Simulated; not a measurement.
# CH₇BFGeN: single points with varied inputs, part 2 of 2

Gaussian basis; the settings change from run to run. Earlier steps stand in the parts before.

## (7) B3LYP5/STO-3G

This run has high accuracy.

in.yaml reads:

```yaml
crystal:
  periodic: [false, false, false]
  atoms:
    - {symbol: C, position_ang: [-1.010363, -0.267220, 1.005929]}
    - {symbol: N, position_ang: [-0.209691, 0.103873, -0.147635]}
    - {symbol: Ge, position_ang: [1.605113, -0.292987, -0.021299]}
    - {symbol: B, position_ang: [-0.793331, 0.713721, -1.256186]}
    - {symbol: F, position_ang: [-0.042818, 1.050794, -2.314956]}
    - {symbol: H, position_ang: [-2.054197, 0.004174, 0.838712]}
    - {symbol: H, position_ang: [-0.668862, 0.244213, 1.912259]}
    - {symbol: H, position_ang: [-0.967144, -1.345381, 1.193855]}
    - {symbol: H, position_ang: [2.315873, 0.154552, -1.296175]}
    - {symbol: H, position_ang: [1.725278, -1.811409, 0.196852]}
    - {symbol: H, position_ang: [2.144967, 0.437697, 1.220606]}
    - {symbol: H, position_ang: [-1.967725, 0.952771, -1.297964]}
basis:
  gaussian: {orbitals: STO-3G}
hamiltonian: {xc: {name: B3LYP5}}
accuracy: high
output: {forces: true}
```

Launch:

```bash
> dft run in.yaml --threads 4 --pin off --events-out ev --progress --plain --max-ram 10444MiB
```

What it wrote, cut to the lines that bear on the results:

```text
Functional definition: B3LYP5
  name "B3LYP5"
  cite "Stephens, Devlin, Chabalowski & Frisch, J. Phys. Chem. 98, 11623 (1994) doi:10.1021/j100096a001"
  cite "Becke, Phys. Rev. A 38, 3098 (1988) doi:10.1103/PhysRevA.38.3098"
  cite "Lee, Yang & Parr, Phys. Rev. B 37, 785 (1988) doi:10.1103/PhysRevB.37.785"
  cite "Vosko, Wilk & Nusair, Can. J. Phys. 58, 1200 (1980) doi:10.1139/p80-159"
[...]
864 factors; integrals over basis functions are off by at most 9.4e-9 eV
[...]
mean field -61816.51323457 eV, -2271.7149606328 hartree, gradient 3.4e-8 eV, S^2 0.000000; 0 other end points of the search recorded, 0 dependent functions left out
[...]
reference -61816.51327005 eV, -2271.7149619368 hartree; 33, 33 occupied and 12, 12 virtual orbitals, 864 factors
Total energy: -61816.51327005 eV, -2271.7149619368 hartree
[...]
Atom 2 at     1.605113    -0.292987    -0.021299 Å, force     0.348987    -0.117159     0.115713 eV/Å
Atom 3 at    -0.793331     0.713721    -1.256186 Å, force    -0.686573     0.792213    -1.471488 eV/Å
Atom 4 at    -0.042818     1.050794    -2.314956 Å, force    -0.164254    -0.145585     0.391783 eV/Å
Atom 5 at    -2.054197     0.004174     0.838712 Å, force    -0.479580     0.112654    -0.049915 eV/Å
Atom 6 at    -0.668862     0.244213     1.912259 Å, force     0.135011     0.207705     0.513330 eV/Å
Atom 7 at    -0.967144    -1.345381     1.193855 Å, force    -0.005687    -0.543034     0.174409 eV/Å
Atom 8 at     2.315873     0.154552    -1.296175 Å, force    -1.015417    -0.625042     1.790027 eV/Å
Atom 9 at     1.725278    -1.811409     0.196852 Å, force    -0.140078     2.081220    -0.313010 eV/Å
Atom 10 at     2.144967     0.437697     1.220606 Å, force    -0.714524    -0.998891    -1.715377 eV/Å
Atom 11 at    -1.967725     0.952771    -1.297964 Å, force     0.537835    -0.199400     0.218460 eV/Å
Dipole moment:     0.237198    -0.168920     0.275834 e Å
```

It took 1.7 s on 4 threads of Intel Xeon Platinum 8488C, shared host.

Largest force 2.985 eV/Å, dipole 1.93 D.

## (8) wB97/def2-TZVP

Set apart from the defaults: charge +1, multiplicity 2, high accuracy.

in.yaml, as its differences from that of step 7:

```diff
@@ -16,4 +16,6 @@
 basis:
-  gaussian: {orbitals: STO-3G}
-hamiltonian: {xc: {name: B3LYP5}}
+  gaussian: {orbitals: def2-TZVP}
+total_charge: 1
+magnetization: {spin_polarized: true, initial_magnetization: 1}
+hamiltonian: {xc: {name: wB97}}
 accuracy: high
```

The command is unchanged.

What it wrote, cut to the lines that bear on the results:

```text
Functional definition: wB97
  name "wB97"
  cite "Chai & Head-Gordon, J. Chem. Phys. 128, 084106 (2008) doi:10.1063/1.2834918"
  cite "Becke, J. Chem. Phys. 107, 8554 (1997) doi:10.1063/1.475007"
[...]
  # The coefficients of nought are those of the uniform gas.
[...]
      + integral(e_c_pw_opposite_spin*poly(b97_u_opposite, 1, cos1, cos2, cos3, cos4))
3932 factors; integrals over basis functions are off by at most 1.4e-8 eV
777 factors; integrals over basis functions are off by at most 1.2e-8 eV
[...]
mean field -62550.89697953 eV, -2298.7030654768 hartree, gradient 5.5e-8 eV, S^2 0.755845; 0 other end points of the search recorded, 0 dependent functions left out
[...]
reference -62550.89697831 eV, -2298.7030654320 hartree; 33, 32 occupied and 181, 182 virtual orbitals, 3932 factors
Total energy: -62550.89697831 eV, -2298.7030654320 hartree
[...]
Atom 2 at     1.605113    -0.292987    -0.021299 Å, force     2.932758    -0.569531     0.052110 eV/Å
Atom 3 at    -0.793331     0.713721    -1.256186 Å, force    -2.186519     2.355923    -4.312332 eV/Å
Atom 4 at    -0.042818     1.050794    -2.314956 Å, force    -0.257275    -0.500224     1.215008 eV/Å
Atom 5 at    -2.054197     0.004174     0.838712 Å, force     0.015758     0.004744    -0.017683 eV/Å
Atom 6 at    -0.668862     0.244213     1.912259 Å, force     0.375583     0.007854     0.028293 eV/Å
Atom 7 at    -0.967144    -1.345381     1.193855 Å, force     0.348055    -0.140101    -0.038191 eV/Å
Atom 8 at     2.315873     0.154552    -1.296175 Å, force    -0.355303     0.015578     0.111289 eV/Å
Atom 9 at     1.725278    -1.811409     0.196852 Å, force    -0.404590     0.238760    -0.045841 eV/Å
Atom 10 at     2.144967     0.437697     1.220606 Å, force    -0.446407     0.008402    -0.150845 eV/Å
Atom 11 at    -1.967725     0.952771    -1.297964 Å, force     0.234233    -0.099040     0.122764 eV/Å
Dipole moment:    -0.574682    -0.174834     0.625105 e Å
```

Wall time 38 s (4 threads of Intel Xeon Platinum 8488C, shared host); peak memory 2.2 GiB.

Largest force 5.378 eV/Å, ⟨S²⟩ 0.756.

## (9) HF/aug-pcseg-2

Options: density fitting with cc-pVTZ-jkfit, high accuracy.

in.yaml, as its differences from that of step 8:

```diff
@@ -16,6 +16,4 @@
 basis:
-  gaussian: {orbitals: def2-TZVP}
-total_charge: 1
-magnetization: {spin_polarized: true, initial_magnetization: 1}
-hamiltonian: {xc: {name: wB97}}
+  gaussian: {orbitals: aug-pcseg-2, fitting: {mean_field: cc-pVTZ-jkfit}}
+hamiltonian: {xc: {name: HF}}
 accuracy: high
```

Same command.

What it wrote, cut to the lines that bear on the results:

```text
Functional definition: HF
  name "HF"
  cite "Fock, Z. Phys. 61, 126 (1930) doi:10.1007/BF01340294"
  parent pbe
[...]
733 factors; integrals over basis functions are off by at most 8.1e-1 eV
[...]
mean field -62479.38106991 eV, -2296.0749042737 hartree, gradient 3.0e-8 eV, S^2 0.000000; 0 other end points of the search recorded, 0 dependent functions left out
[...]
reference -62479.38106991 eV, -2296.0749042737 hartree; 33, 33 occupied and 371, 371 virtual orbitals, 733 factors
Total energy: -62479.38106991 eV, -2296.0749042737 hartree
Atom 0 at    -1.010363    -0.267220     1.005929 Å, force    -0.336782    -0.059480     0.271458 eV/Å
Atom 1 at    -0.209691     0.103873    -0.147635 Å, force     0.239567     0.048834    -0.206295 eV/Å
Atom 2 at     1.605113    -0.292987    -0.021299 Å, force    -0.127083     0.031094    -0.015889 eV/Å
Atom 3 at    -0.793331     0.713721    -1.256186 Å, force     0.105850     0.086278    -0.236681 eV/Å
Atom 4 at    -0.042818     1.050794    -2.314956 Å, force    -0.403110    -0.149075     0.498279 eV/Å
Atom 5 at    -2.054197     0.004174     0.838712 Å, force     0.358930    -0.123350     0.124084 eV/Å
Atom 6 at    -0.668862     0.244213     1.912259 Å, force    -0.125564    -0.173680    -0.310968 eV/Å
Atom 7 at    -0.967144    -1.345381     1.193855 Å, force    -0.023153     0.370830    -0.064376 eV/Å
Atom 8 at     2.315873     0.154552    -1.296175 Å, force     0.011309    -0.039436     0.082387 eV/Å
Atom 9 at     1.725278    -1.811409     0.196852 Å, force     0.032119     0.054770    -0.010190 eV/Å
Atom 10 at     2.144967     0.437697     1.220606 Å, force     0.015504    -0.035726    -0.051750 eV/Å
Atom 11 at    -1.967725     0.952771    -1.297964 Å, force     0.252412    -0.011059    -0.080059 eV/Å
Dipole moment:    -0.000160    -0.180622     0.400406 e Å
```

Wall time 7.5 s (4 threads of Intel Xeon Platinum 8488C, shared host); peak memory 1 GiB.

Largest force 0.658 eV/Å, dipole 2.11 D.

## (10) SPW92/def2-TZVP

in.yaml, as its differences from that of step 9:

```diff
@@ -16,5 +16,4 @@
 basis:
-  gaussian: {orbitals: aug-pcseg-2, fitting: {mean_field: cc-pVTZ-jkfit}}
-hamiltonian: {xc: {name: HF}}
-accuracy: high
+  gaussian: {orbitals: def2-TZVP}
+hamiltonian: {xc: {name: SPW92}}
 output: {forces: true}
```

The command is unchanged.

What it wrote, cut to the lines that bear on the results:

```text
Functional definition: SPW92
  name "SPW92"
  cite "Dirac, Proc. Camb. Phil. Soc. 26, 376 (1930) doi:10.1017/S0305004100016108"
  cite "Slater, Phys. Rev. 81, 385 (1951) doi:10.1103/PhysRev.81.385"
  cite "Perdew & Wang, Phys. Rev. B 45, 13244 (1992) doi:10.1103/PhysRevB.45.13244"
[...]
1326 factors; their error is unknown
[...]
mean field -62423.33284554 eV, -2294.0151700191 hartree, gradient 3.4e-5 eV, S^2 0.000000; 0 other end points of the search recorded, 0 dependent functions left out
[...]
reference -62423.33289019 eV, -2294.0151716597 hartree; 33, 33 occupied and 181, 181 virtual orbitals, 1326 factors
Total energy: -62423.33289019 eV, -2294.0151716597 hartree
Atom 0 at    -1.010363    -0.267220     1.005929 Å, force     0.412554     0.123782    -0.445227 eV/Å
Atom 1 at    -0.209691     0.103873    -0.147635 Å, force    -0.119459    -0.018622     0.091608 eV/Å
Atom 2 at     1.605113    -0.292987    -0.021299 Å, force    -0.206356     0.047991    -0.021094 eV/Å
Atom 3 at    -0.793331     0.713721    -1.256186 Å, force     0.380092    -0.073766     0.004443 eV/Å
Atom 4 at    -0.042818     1.050794    -2.314956 Å, force    -0.003451    -0.054733     0.123494 eV/Å
Atom 5 at    -2.054197     0.004174     0.838712 Å, force    -0.320214     0.102605    -0.094067 eV/Å
Atom 6 at    -0.668862     0.244213     1.912259 Å, force     0.112482     0.149844     0.266113 eV/Å
Atom 7 at    -0.967144    -1.345381     1.193855 Å, force     0.024266    -0.320244     0.053935 eV/Å
Atom 8 at     2.315873     0.154552    -1.296175 Å, force    -0.016986     0.035417    -0.070885 eV/Å
Atom 9 at     1.725278    -1.811409     0.196852 Å, force    -0.025359    -0.046651     0.012232 eV/Å
Atom 10 at     2.144967     0.437697     1.220606 Å, force    -0.011698     0.027217     0.045548 eV/Å
Atom 11 at    -1.967725     0.952771    -1.297964 Å, force    -0.225872     0.027161     0.033900 eV/Å
Dipole moment:     0.055446    -0.197306     0.414194 e Å
```

It took 1.4 s on 4 threads of Intel Xeon Platinum 8488C, shared host; peak memory 0.28 GiB.

Largest force 0.619 eV/Å, dipole 2.22 D.

## (11) The runs in one table

```
                level  charge  multiplicity              geometry  functions  energy (eV)   time
PBE-QIDH/x2c-TZVPPall       0             1               relaxed        270   -63130.014    7 s
            RPA/6-31G      -1             2  shaken, point charge         79   -62478.010  4.8 s
  PBE-QIDH/def2-mTZVP       0             1               relaxed        133   -62531.491  4.8 s
      r2SCAN50/STO-3G       0             1                shaken         45   -61825.375  1.9 s
   revPBE0/def2-TZVPP       0             1               relaxed        270   -62550.769  2.6 s
        B3LYP5/STO-3G       0             1               relaxed         45   -61816.513  1.7 s
       wB97/def2-TZVP       1             2               relaxed        214   -62550.897   38 s
       HF/aug-pcseg-2       0             1               relaxed        404   -62479.381  7.5 s
      SPW92/def2-TZVP       0             1               relaxed        214   -62423.333  1.4 s
```

## (12) What came out

This closing draws on all 2 parts.

```
                                         quantity                   value
                                             runs                       9
                                         quickest  SPW92/def2-TZVP, 1.4 s
                                          slowest    wB97/def2-TZVP, 38 s
spread of total energies, same state and geometry               1313.5 eV
                  dipole, same state and geometry          1.93 to 2.25 D
```

Run time spans a factor of 26, from SPW92/def2-TZVP to wB97/def2-TZVP. The jobs differ in tasks and options as well as level. Total energies at one charge and spin differ by 1314 eV between levels, so only differences within one level mean anything. At the PBE0-D4/def2-TZVP geometry and in the same state, runs without warnings or point charges leave forces up to 2.98 eV/Å (B3LYP5/STO-3G). At that geometry and state the dipole changes by 17 % between the lowest and highest value.
